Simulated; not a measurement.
# Re: stress in a strained cell, part 2 of 2

Aim: deform Re (equal xx and yy strain of -2 %) and compute stress, forces and field gradients with LAPW, PAW and all-electron datasets made for the crystal.

DFT PBEsol; a database cell (COD). «Crystal datasets» are all-electron PAW datasets made for this crystal. The steps go on from the part before.

**5. Datasets made for this crystal**

File input.yaml:

```yaml
crystal:
  lattice:
    - [0.0, 1.9355, 1.975]
    - [1.9355, 0.0, 1.975]
    - [1.9355, 1.9355, 0.0]
  atoms:
    - { symbol: Re, position: [0.0, 0.0, 0.0] }
kpoints:
  mp_grid: { grid: [14, 14, 14] }
scf:
  occupations: { method: fermi_dirac, width: 0.05 }
hamiltonian:
  xc: pbesol
  pseudopotentials: { kind: all_electron, datasets: crystal }
output:
  forces: true
  stress: true
  eigenvalues: true
  efg: { contact_densities: true }
```

Run with:

```bash
$ dft run input.yaml --threads 1 --pin off --max-ram 3072MiB --backend cpu --events-out ev --progress --plain --runs-dir out
```

Output:

```text
hamiltonian.pseudopotentials.datasets: crystal makes datasets for this crystal and solves the spheres of its atoms anew in each pass: cutoff 280.0 eV, the density's 1120.0 eV; for an error of 0.50 meV an atom under PBE, 0.5 meV for the cell; an energy difference from a run of another recipe may be off by several times the error for the cell, under r2SCAN by more, where some 0.1 meV an atom stays at smaller errors; Re in spheres of 1.365 Å, 15 of its electrons in bands, 14 on its site; only band paths and densities of states list, in semicore columns, the levels of the semicore shells that are solved separately: 4f of Re
Re: output.efg is read without spin–orbit coupling, which moves field gradients at and beside such atoms by some per cent and up to a factor of two; PAW files take it under magnetization.noncollinear and magnetization.spin_orbit
Engine: dft
Pseudopotentials: kind: all_electron
Pseudopotential: Re, paw, valence charge 29, recommended cutoff 280 eV (normal), Koelling and Harmon's equation, gaussian nucleus
Functional definition: PBEsol
  exchange = pbesol_x
  correlation = pbesol_c
Crystal: 1 atoms, lattice volume = 14.797 Å³
Basis set: ecut = 280 eV, 169 PW (Γ), exchange–correlation on 32×32×30 points (8 copies of the dense FFT grid, shifted against one another)
Bands: 12, of which v1, the nominal top of the filled ones, is band 8 counted from 1 (7 counted from 0)
Symmetry: 16 space group operations
Space group: I4/mmm (ITA 139), of the structure as read, at distance tolerance 2.5e-5 Å
k-points: 244 of 2744
Non-local potential: Re, projectors of the file, l = 0: 2, l = 1: 2, l = 2: 2
PAW form: soft (Blöchl's): semilocal exchange-correlation on the pseudo side does not see the compensation charge
PAW one-centre angular grid: Re, 590 points (default); XC on its mesh's 1817 points in the sphere
Initial density: superposition of atomic densities (neutral atoms: chi_scale 0, normalization atom)
Initial wavefunctions: pseudopotential atomic-orbital guess
Functional: x = pbesol(κ = 0.804, μ = 0.12345679012345678), c = pbesol(β = 0.046)
iter 1 solved again at ethr=1.46e-2 eV; its pass at ethr=1.00e-1 eV (dr2=2.19e0 eV) is discarded
SCF iter   1: F=—  HF=-454022.805915 eV  |F-HF|=—  |Δ(HF+E_count)|=         —  Δρ=1.21e-1  dr2=2.25e0  ethr=1.46e-2  ⟨swp⟩=2.2  Hψ=15566  notcnv=0
preconditioner: auto → none  [metal: Δε(μ)=0.009 eV  Ē_g=11.630 eV  σ=0.050 eV  W_gap=0.04  n_scr=0 (ndim 8)  ℏωp=25.5 eV  f_vac=0.000  D(μ)=1.03/eV (n_scr^D=14)]
iter 2 solved again at ethr=4.99e-4 eV; its pass at ethr=1.46e-2 eV (dr2=7.48e-2 eV) is discarded
SCF iter   2: F=—  HF=-454022.116135 eV  |F-HF|=—  |Δ(HF+E_count)|=   6.90e-1  Δρ=2.52e-2  dr2=7.41e-2  ethr=4.99e-4  ⟨swp⟩=2.4  Hψ=12355  notcnv=0  defer=23
SCF iter   3: F=—  HF=-454022.080169 eV  |F-HF|=—  |Δ(HF+E_count)|=   3.60e-2  Δρ=5.08e-3  dr2=1.86e-3  ethr=4.94e-4  ⟨swp⟩=2.2  Hψ=5911  notcnv=0  defer=16
SCF iter   4: F=—  HF=-454022.079394 eV  |F-HF|=—  |Δ(HF+E_count)|=   7.75e-4  Δρ=1.40e-3  dr2=2.33e-4  ethr=1.24e-5  ⟨swp⟩=2.9  Hψ=6959  notcnv=0  defer=1
SCF iter   5: F=—  HF=-454022.079900 eV  |F-HF|=—  |Δ(HF+E_count)|=   5.07e-4  Δρ=2.19e-4  dr2=1.97e-6  ethr=1.55e-6  ⟨swp⟩=2.2  Hψ=6448  notcnv=0  defer=2
SCF iter   6: F=—  HF=-454022.079900 eV  |F-HF|=—  |Δ(HF+E_count)|=   1.58e-8  Δρ=5.57e-5  dr2=9.33e-8  ethr=1.31e-8  ⟨swp⟩=2.2  Hψ=4860  notcnv=0  defer=1
SCF iter   7: F=-454022.079900 eV  HF=-454022.079900 eV  |F-HF|=4.66e-10  |Δ(HF+E_count)|=   7.58e-8  Δρ=1.63e-6  dr2=1.30e-10  ethr=6.22e-10  ⟨swp⟩=2.0  Hψ=4812  notcnv=0
SCF 1 converged in 7 iterations: F = -454022.079907 eV  dr2 = 1.30e-10
  Residual-converged pass: ⟨swp⟩=3.0  Hψ=5721  notcnv=0  max |occ|·‖R‖ = 3.7e-6 eV (tolerance 3.7e-6 eV)  dr2=1.25e-10  dr2_onsite=9.83e-10  max |Δocc| = 8.6e-10
SCF converged after 7 iterations
Free energy (F): -454022.079907 eV
Harris-Foulkes:  -454022.079907 eV  (|F-HF|=4.66e-10)
Internal energy: -454022.070987 eV  (E = F + TS)
E sigma→0 (E₀):  -454022.075447 eV
Entropy (-TS):   -0.008920 eV (-8.920 meV/atom)
Past the cutoff: the bands carry plane waves up to 1.75 times it, of which those up to 1.5 times it add -0.000313 eV an atom, each by itself; the spheres take 0.000217 eV an atom off the energy for waves past 1.75 times it
By the cutoff:   a pressure is off by up to 0.007 GPa (1.2 times the spheres' own share and the shells' term, over an atom's volume, and 0.004 GPa: a bound that held against runs at twice the plane waves)
Past the cutoffs: a stress includes 0.0017 GPa for waves and charges beyond them, in addition to the slope of what the spheres take
In the spheres:  the bands' charges fall short by 4.6e-7 e at most (sound up to 1e-3), those of shells solved beside the bands by 3.2e-7 e (sound up to 5e-4)
Fermi energy:    30.709616 eV
--- Per-component energies (eV) ---
  The terms above E_closure are by the made datasets' own strengths, without shells solved beside the bands.
--- Forces (eV/Å), atoms counted from 1 ---
  atom   1  Re     0.00000000     0.00000000     0.00000000
  max |Σ_I F_I| component: 4.93e-32 eV/Å
--- Stress (GPa, compression-positive) ---
       -3.237335       0.000000      -0.000000
        0.000000      -3.237335      -0.000000
       -0.000000      -0.000000      -8.296537
  P = ⅓ Tr σ = -4.9237 GPa (-49.237 kbar)
  It holds what live shells' own plane waves past their cutoff add
--- PAW observables at the nuclei: V_zz in 10²¹ V/m², potentials from the cell's mean, atoms counted from 1 ---
  atom   1  Re V_zz =    -2.016649   η = 0.0000   by run symmetry: allowed
            electrostatic potential = -15141.008536 V   contact ρ = 9526477.083840 e/Å³
--- Band table (eV; the first three rows and the last of 244) ---
  k-point 0: bands = ["-49.3217", "-10.6021", "-10.5928", "-10.5928", "20.5984", "28.6182", "28.9161", "28.9161", "31.7795", "32.1898"]
  k-point 1: bands = ["-49.3160", "-10.6595", "-10.6079", "-10.6001", "20.8369", "28.5854", "28.8944", "29.0257", "31.6998", "32.0893"]
  k-point 2: bands = ["-49.3002", "-10.8347", "-10.6334", "-10.6205", "21.5053", "28.2697", "29.0776", "29.2847", "31.5851", "31.9034"]
  k-point 243: bands = ["-49.1758", "-11.7219", "-11.0053", "-11.0053", "23.8966", "24.8096", "33.1924", "34.5141", "35.2792", "35.2792"]
```

It took 19 s on 1 thread of Arm Neoverse V2, shared host; peak memory 0.66 GiB.

In short: pressure -4.92 GPa; no gap; Vzz Re -2.02 (η = 0.00) (10²¹ V/m²).

**6. Stress and forces compared**

Stress (GPa, compression positive):

```csv
method,xx,yy,zz,yz,xz,xy
LAPW,-3.24,-3.24,-8.30,0.00,0.00,0.00
PAW,-3.34,-3.34,-8.40,0.00,0.00,0.00
crystal datasets,-3.24,-3.24,-8.30,0.00,0.00,0.00
```

| method | pressure (GPa) | Vzz Re (10²¹ V/m²) | SCF cycles, all passes |
| --- | --- | --- | --- |
| LAPW | -4.92 | – | 8 |
| PAW | -5.02 | -2.05 | 6 |
| crystal datasets | -4.92 | -2.02 | 7 |

**7. Results**

The summary covers parts 1 to 2.

```
                                 quantity                                              value
                                 pressure  LAPW -4.92, PAW -5.02, crystal datasets -4.92 GPa
largest shear or deviatoric stress (LAPW)                                           3.37 GPa
```

What this shows: The largest part of the stress beyond the pressure is 3.37 GPa in size, in the zz component. No run of the undeformed cell stands beside it, so the pressure holds what the given cell had before the change. PAW: stress within 0.10 GPa of LAPW. Crystal datasets: stress within 0.01 GPa of LAPW. Spin-orbit coupling is left out, though the cell holds Re; in elements this heavy it can shift bands and gaps by tenths of an eV.
